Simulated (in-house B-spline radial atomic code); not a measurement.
**Po¹⁵⁺: binding energies from hole states**

Aim: the cost of two holes at once in Po¹⁵⁺, against the sum of the two single holes.

The numbers are computed with in-house B-spline radial atomic code version 1 (Dirac-Hartree-Fock, average of configuration, Fermi nucleus, basis-set limit), except any that are marked as measured or tabulated.

## Step 1: What is computed

```
element       : polonium (Z = 84)
charge        : +15
electrons     : 69
configuration : [Xe] 4f14 5d1
Hamiltonian   : Dirac-Coulomb
nucleus       : Fermi, rms radius 5.563 fm
```

Outer shells as boxes (Hund's rule):

[Xe] 4f14 5d1
```
[Xe] core
4f [↑↓][↑↓][↑↓][↑↓][↑↓][↑↓][↑↓]
5d [↑ ][  ][  ][  ][  ]
```

The boxes draw the filling by Hund's rule, which heavy ions in jj coupling don't follow; these runs average over all states of the configuration.

Input settings:

```ini
Z = 84
electrons = 69.0
configuration = [Xe] 4f14 5d1
hamiltonian = dirac
method = hf
spin_polarised = False
nucleus = fermi
rms_radius = 5.5628
mass_number = 209
atomic_mass = 208.982430361
speed_of_light = 137.035999084
```

From the earlier run of the reference: total energy -22160.081308 hartree. Levels, eight at most:

| orbital | occupation | energy (eV) | <r> (bohr) |
| --- | --- | --- | --- |
| 4d5/2 | 6 | -786.13 | 0.4159 |
| 4f5/2 | 6 | -495.67 | 0.4174 |
| 4f7/2 | 8 | -489.42 | 0.4228 |
| 5s1/2 | 2 | -468.98 | 0.7796 |
| 5p1/2 | 2 | -413.17 | 0.8117 |
| 5p3/2 | 4 | -380.14 | 0.8729 |
| 5d3/2 | 0.4 | -304.13 | 0.9599 |
| 5d5/2 | 0.6 | -298.94 | 0.9791 |

Single holes known from earlier runs (ΔSCF): 1s 93951.6 eV, 2s 17324.5 eV, 3p3/2 3620.64 eV, 3d3/2 3115.50 eV, 4p3/2 1029.56 eV, 5p1/2 412.30 eV.

## Step 2: The 3p3/2 and 3d3/2 holes

In configurations, a minus sign after the shell means j = l − 1/2 and a plus sign j = l + 1/2; the count of electrons follows.

The settings differ from step 1 so:

```diff
@@ -1,4 +1,4 @@
 Z = 84
-electrons = 69.0
-configuration = [Xe] 4f14 5d1
+electrons = 67.0
+configuration = 1s2 2s2 2p6 3s2 3p-2 3p+3 3d-3 3d+6 4s2 4p6 4d10 4f14 5s2 5p6 5d1
 hamiltonian = dirac
```

Results of the run (chosen fields of its result record, rounded):

```text
{
  "status": "converged",
  "iterations": 10,
  "energy [hartree]": {"total": -21909.0875321, "kinetic": 25745.2023344, "nuclear": -54633.7848715, "coulomb": 7347.51596732, "exact_exchange": -368.020962282},
  "breit [hartree]": {"gaunt": 29.57541, "retardation": -3.112298, "frequency_dependence": -0.6132384},
  "qed [hartree]": {"self_energy": 23.12207, "uehling": -5.072021, "wichmann_kroll": 0.2411478},
  "total_with_corrections [hartree]": -21864.9118291,
  "orbitals [hartree, bohr; first row names the columns]": [
    ["name", "occ", "eps", "<r>"],
    ["1s1/2", 2.0, -3466.1845, 0.015538],
    ["2s1/2", 2.0, -647.77958, 0.064571],
    ["2p1/2", 2.0, -622.52973, 0.0529],
    ["2p3/2", 4.0, -531.97372, 0.062075],
    ["3s1/2", 2.0, -172.3266, 0.16681],
    ["3p1/2", 2.0, -161.1501, 0.15753],
    ["3p3/2", 3.0, -140.63824, 0.17439],
    ["3d3/2", 3.0, -122.74851, 0.15141],
    ["3d5/2", 6.0, -118.24195, 0.15539],
    ["4s1/2", 2.0, -52.479746, 0.36344],
    ["4p1/2", 2.0, -47.465019, 0.36314],
    ["4p3/2", 4.0, -42.020932, 0.39417],
    ["4d3/2", 4.0, -33.843946, 0.39352],
    ["4d5/2", 6.0, -32.84685, 0.40385],
    ["4f5/2", 6.0, -22.120941, 0.39566],
    ["4f7/2", 8.0, -21.9014, 0.39989],
    ["5s1/2", 2.0, -19.825947, 0.75295],
    ["5p1/2", 2.0, -17.703372, 0.77945],
    ["5p3/2", 4.0, -16.354528, 0.83611],
    ["5d3/2", 0.4, -13.429277, 0.90458],
    ["5d5/2", 0.6, -13.215465, 0.92144]
  ],
  "sum_r [bohr^k]": {"-1": 650.4733, "1": 22.99673, "2": 12.92642},
  "energy_minus_base [hartree]": 250.993776,
  "energy_minus_base_with_corrections [hartree]": 250.492497
}
```

It took 1.2 s on 1 thread, shared host.

energy_minus_base is the energy less that of the reference run.

## Step 3: The 2s and 3p3/2 holes

Input settings:

```ini
Z = 84
electrons = 67.0
configuration = 1s2 2s1 2p6 3s2 3p-2 3p+3 3d10 4s2 4p6 4d10 4f14 5s2 5p6 5d1
hamiltonian = dirac
method = hf
spin_polarised = False
nucleus = fermi
rms_radius = 5.5628
mass_number = 209
atomic_mass = 208.982430361
speed_of_light = 137.035999084
```

From the record:

```text
{
  "status": "converged",
  "iterations": 10,
  "energy [hartree]": {"total": -21385.9875897, "kinetic": 24968.5058366, "nuclear": -53262.7014154, "coulomb": 7261.38723891, "exact_exchange": -353.179249834},
  "breit [hartree]": {"gaunt": 28.18181, "retardation": -2.992842, "frequency_dependence": -0.6346282},
  "qed [hartree]": {"self_energy": 21.74801, "uehling": -4.772052, "wichmann_kroll": 0.2274},
  "total_with_corrections [hartree]": -21344.1969702,
  "orbitals [hartree, bohr; first row names the columns]": [
    ["name", "occ", "eps", "<r>"],
    ["1s1/2", 2.0, -3475.8512, 0.015537],
    ["2s1/2", 1.0, -653.31208, 0.064567],
    ["2p1/2", 2.0, -627.89321, 0.052705],
    ["2p3/2", 4.0, -536.25645, 0.06183],
    ["3s1/2", 2.0, -173.15131, 0.16613],
    ["3p1/2", 2.0, -162.6986, 0.15666],
    ["3p3/2", 3.0, -141.58405, 0.17354],
    ["3d3/2", 4.0, -123.90029, 0.14948],
    ["3d5/2", 6.0, -119.19026, 0.15439],
    ["4s1/2", 2.0, -52.596565, 0.36263],
    ["4p1/2", 2.0, -47.681119, 0.36178],
    ["4p3/2", 4.0, -42.173491, 0.39292],
    ["4d3/2", 4.0, -34.042795, 0.39224],
    ["4d5/2", 6.0, -32.966279, 0.40241],
    ["4f5/2", 6.0, -22.127229, 0.39454],
    ["4f7/2", 8.0, -21.833797, 0.40009],
    ["5s1/2", 2.0, -19.853148, 0.75183],
    ["5p1/2", 2.0, -17.75111, 0.77738],
    ["5p3/2", 4.0, -16.391062, 0.83421],
    ["5d3/2", 0.4, -13.470894, 0.90154],
    ["5d5/2", 0.6, -13.242095, 0.91929]
  ],
  "sum_r [bohr^k]": {"-1": 634.1464, "1": 23.01814, "2": 12.88546},
  "energy_minus_base [hartree]": 774.093718,
  "energy_minus_base_with_corrections [hartree]": 771.207356
}
```

Run time: 1.4 s. Hardware: 1 thread, shared host.

Radial density 4πr²n(r) and radial functions P(r) = rR(r):

| r (bohr) | 4πr²n | 2s1/2 | 3p3/2 | 5d5/2 |
| --- | --- | --- | --- | --- |
| 0.00147 | 22.90 | 1.1657 | 0.0178 | 0.0000 |
| 0.00221 | 38.61 | 1.4938 | 0.0375 | 0.0001 |
| 0.00331 | 60.94 | 1.8334 | 0.0771 | 0.0003 |
| 0.00496 | 88.00 | 2.1063 | 0.1551 | 0.0010 |
| 0.00743 | 111.8 | 2.1555 | 0.3010 | 0.0032 |
| 0.0111 | 120.5 | 1.7473 | 0.5507 | 0.0094 |
| 0.0167 | 112.3 | 0.6146 | 0.9344 | 0.0267 |
| 0.0250 | 112.1 | -1.2239 | 1.3727 | 0.0696 |
| 0.0375 | 136.5 | -3.1847 | 1.5852 | 0.1631 |
| 0.0562 | 137.3 | -4.0270 | 1.0409 | 0.3205 |
| 0.0842 | 118.9 | -3.0217 | -0.5486 | 0.4738 |
| 0.126 | 146.8 | -1.2311 | -2.2839 | 0.3937 |
| 0.189 | 105.4 | -0.2220 | -2.4622 | -0.1299 |
| 0.284 | 98.97 | -0.0121 | -1.1514 | -0.6833 |
| 0.425 | 83.35 | 0.0019 | -0.2194 | -0.3159 |
| 0.637 | 30.84 | -0.0001 | -0.0144 | 0.8211 |
| 0.955 | 12.58 | -0.0006 | 0.0017 | 1.2130 |
| 1.43 | 1.056 | -0.0001 | 0.0008 | 0.5323 |
| 2.15 | 0.006353 | 0.0000 | 0.0001 | 0.0602 |
| 3.22 | 1.202e-06 | 0.0000 | 0.0000 | 0.0011 |

Clear maxima of the radial density (full grid of the record): 0.011, 0.046, 0.13, 0.35 bohr.

X-ray form factor of the spherical density:

| sinθ/λ (1/Å) | f (electrons) |
| --- | --- |
| 0 | 67.000 |
| 0.1 | 66.064 |
| 0.2 | 63.414 |
| 0.3 | 59.470 |
| 0.4 | 54.777 |
| 0.6 | 45.106 |
| 0.8 | 36.856 |
| 1 | 30.408 |
| 1.4 | 21.442 |
| 1.8 | 16.273 |
| 2.5 | 12.172 |
| 4 | 6.873 |
| 6 | 4.264 |

## Step 4: The 4p3/2 and 5p1/2 holes

The settings differ from step 3 so:

```diff
@@ -2,3 +2,3 @@
 electrons = 67.0
-configuration = 1s2 2s1 2p6 3s2 3p-2 3p+3 3d10 4s2 4p6 4d10 4f14 5s2 5p6 5d1
+configuration = 1s2 2s2 2p6 3s2 3p6 3d10 4s2 4p-2 4p+3 4d10 4f14 5s2 5p-1 5p+4 5d1
 hamiltonian = dirac
```

From the record:

```text
{
  "status": "converged",
  "iterations": 10,
  "energy [hartree]": {"total": -22105.9030114, "kinetic": 25945.3174343, "nuclear": -55188.6138234, "coulomb": 7516.93053766, "exact_exchange": -379.537159996},
  "breit [hartree]": {"gaunt": 30.06976, "retardation": -3.179361, "frequency_dependence": -0.6316677},
  "qed [hartree]": {"self_energy": 23.12358, "uehling": -5.066583, "wichmann_kroll": 0.2409013},
  "total_with_corrections [hartree]": -22061.3119333,
  "orbitals [hartree, bohr; first row names the columns]": [
    ["name", "occ", "eps", "<r>"],
    ["1s1/2", 2.0, -3459.5643, 0.015538],
    ["2s1/2", 2.0, -641.91111, 0.064631],
    ["2p1/2", 2.0, -616.54386, 0.052972],
    ["2p3/2", 4.0, -526.08143, 0.062101],
    ["3s1/2", 2.0, -169.11937, 0.16775],
    ["3p1/2", 2.0, -157.71331, 0.15857],
    ["3p3/2", 4.0, -137.08876, 0.17519],
    ["3d3/2", 4.0, -118.71592, 0.15206],
    ["3d5/2", 6.0, -114.39306, 0.15705],
    ["4s1/2", 2.0, -51.0547, 0.36778],
    ["4p1/2", 2.0, -46.128313, 0.3688],
    ["4p3/2", 3.0, -40.955037, 0.40234],
    ["4d3/2", 4.0, -32.73147, 0.402],
    ["4d5/2", 6.0, -31.65888, 0.41258],
    ["4f5/2", 6.0, -21.093358, 0.4097],
    ["4f7/2", 8.0, -20.835159, 0.41519],
    ["5s1/2", 2.0, -19.407267, 0.76313],
    ["5p1/2", 1.0, -17.443319, 0.79],
    ["5p3/2", 4.0, -16.063743, 0.84679],
    ["5d3/2", 0.4, -13.121591, 0.92308],
    ["5d5/2", 0.6, -12.982924, 0.93789]
  ],
  "sum_r [bohr^k]": {"-1": 657.0783, "1": 22.59742, "2": 12.63396},
  "energy_minus_base [hartree]": 54.1782967,
  "energy_minus_base_with_corrections [hartree]": 54.0923931
}
```

Run time: 1.2 s. Hardware: 1 thread, shared host.

## Step 5: The 3p3/2 and 5p1/2 holes

Input settings:

```ini
Z = 84
electrons = 67.0
configuration = 1s2 2s2 2p6 3s2 3p-2 3p+3 3d10 4s2 4p6 4d10 4f14 5s2 5p-1 5p+4 5d1
hamiltonian = dirac
method = hf
spin_polarised = False
nucleus = fermi
rms_radius = 5.5628
mass_number = 209
atomic_mass = 208.982430361
speed_of_light = 137.035999084
```

From the record:

```text
{
  "status": "converged",
  "iterations": 10,
  "energy [hartree]": {"total": -22010.6315992, "kinetic": 25846.1408458, "nuclear": -54938.9629004, "coulomb": 7457.23292857, "exact_exchange": -375.042473183},
  "breit [hartree]": {"gaunt": 29.79693, "retardation": -3.136268, "frequency_dependence": -0.6117556},
  "qed [hartree]": {"self_energy": 23.10001, "uehling": -5.06849, "wichmann_kroll": 0.240975},
  "total_with_corrections [hartree]": -21966.2757595,
  "orbitals [hartree, bohr; first row names the columns]": [
    ["name", "occ", "eps", "<r>"],
    ["1s1/2", 2.0, -3462.4294, 0.015537],
    ["2s1/2", 2.0, -644.1422, 0.064603],
    ["2p1/2", 2.0, -618.95173, 0.052944],
    ["2p3/2", 4.0, -528.26505, 0.062112],
    ["3s1/2", 2.0, -170.07885, 0.16736],
    ["3p1/2", 2.0, -159.05599, 0.15811],
    ["3p3/2", 3.0, -138.40942, 0.17517],
    ["3d3/2", 4.0, -120.17756, 0.15144],
    ["3d5/2", 6.0, -115.65852, 0.15636],
    ["4s1/2", 2.0, -51.552512, 0.36619],
    ["4p1/2", 2.0, -46.516237, 0.36682],
    ["4p3/2", 4.0, -41.197716, 0.39785],
    ["4d3/2", 4.0, -33.036428, 0.39897],
    ["4d5/2", 6.0, -32.023824, 0.40943],
    ["4f5/2", 6.0, -21.362375, 0.40412],
    ["4f7/2", 8.0, -21.098681, 0.40997],
    ["5s1/2", 2.0, -19.467194, 0.76083],
    ["5p1/2", 1.0, -17.498259, 0.7875],
    ["5p3/2", 4.0, -16.118863, 0.84583],
    ["5d3/2", 0.4, -13.168345, 0.91959],
    ["5d5/2", 0.6, -13.031417, 0.93434]
  ],
  "sum_r [bohr^k]": {"-1": 654.1063, "1": 22.67032, "2": 12.62232},
  "energy_minus_base [hartree]": 149.449709,
  "energy_minus_base_with_corrections [hartree]": 149.128567
}
```

Wall time 1.2 s (1 thread, shared host).

## Step 6: The 1s and 1s holes

The settings differ from step 5 so:

```diff
@@ -2,3 +2,3 @@
 electrons = 67.0
-configuration = 1s2 2s2 2p6 3s2 3p-2 3p+3 3d10 4s2 4p6 4d10 4f14 5s2 5p-1 5p+4 5d1
+configuration = 2s2 2p6 3s2 3p6 3d10 4s2 4p6 4d10 4f14 5s2 5p6 5d1
 hamiltonian = dirac
```

From the record:

```text
{
  "status": "converged",
  "iterations": 10,
  "energy [hartree]": {"total": -15199.5367039, "kinetic": 17180.2865166, "nuclear": -39062.8711661, "coulomb": 7003.28147732, "exact_exchange": -320.233531676},
  "breit [hartree]": {"gaunt": 10.11231, "retardation": -0.9983767, "frequency_dependence": -0.0406519},
  "qed [hartree]": {"self_energy": 5.448122, "uehling": -0.9705884, "wichmann_kroll": 0.04614813},
  "total_with_corrections [hartree]": -15185.9120995,
  "orbitals [hartree, bohr; first row names the columns]": [
    ["name", "occ", "eps", "<r>"],
    ["2s1/2", 2.0, -668.24557, 0.063483],
    ["2p1/2", 2.0, -651.20549, 0.051492],
    ["2p3/2", 4.0, -552.95564, 0.060666],
    ["3s1/2", 2.0, -176.79296, 0.16411],
    ["3p1/2", 2.0, -166.94622, 0.15387],
    ["3p3/2", 4.0, -144.44581, 0.17038],
    ["3d3/2", 4.0, -125.81703, 0.14744],
    ["3d5/2", 6.0, -120.9921, 0.15253],
    ["4s1/2", 2.0, -53.279535, 0.35899],
    ["4p1/2", 2.0, -48.527679, 0.35685],
    ["4p3/2", 4.0, -42.773724, 0.38905],
    ["4d3/2", 4.0, -34.292817, 0.38912],
    ["4d5/2", 6.0, -33.170746, 0.39954],
    ["4f5/2", 6.0, -21.939133, 0.39552],
    ["4f7/2", 8.0, -21.66731, 0.40082],
    ["5s1/2", 2.0, -20.014131, 0.74592],
    ["5p1/2", 2.0, -17.943276, 0.76915],
    ["5p3/2", 4.0, -16.528039, 0.82723],
    ["5d3/2", 0.4, -13.518669, 0.89721],
    ["5d5/2", 0.6, -13.281665, 0.91549]
  ],
  "sum_r [bohr^k]": {"-1": 465.0479, "1": 23.0636, "2": 12.75897},
  "energy_minus_base [hartree]": 6960.5446,
  "energy_minus_base_with_corrections [hartree]": 6929.49223
}
```

Wall time 1.1 s (1 thread, shared host).

## Step 7: What the holes cost

| two holes | ΔSCF (eV) | less the two single holes (eV) |
| --- | --- | --- |
| 3p3/2 and 3d3/2 | 6829.89 | 93.75 |
| 2s and 3p3/2 | 21064.2 | 119.04 |
| 4p3/2 and 5p1/2 | 1474.27 | 32.41 |
| 3p3/2 and 5p1/2 | 4066.73 | 33.80 |
| 1s and 1s | 189406.1 | 1502.96 |

What this shows: Two holes cost more than the sum of each, because the second electron leaves a more charged ion. The excess runs from 32.4 eV (4p3/2 and 5p1/2) to 1503.0 eV (1s and 1s); it tends to be largest where both holes are compact. Two partly filled shells share a symmetry and can mix in the average, which may lower the energy, in these hole states: 3p3/2 and 3d3/2; 3d3/2. Values are for the free ion, measured from the vacuum level.
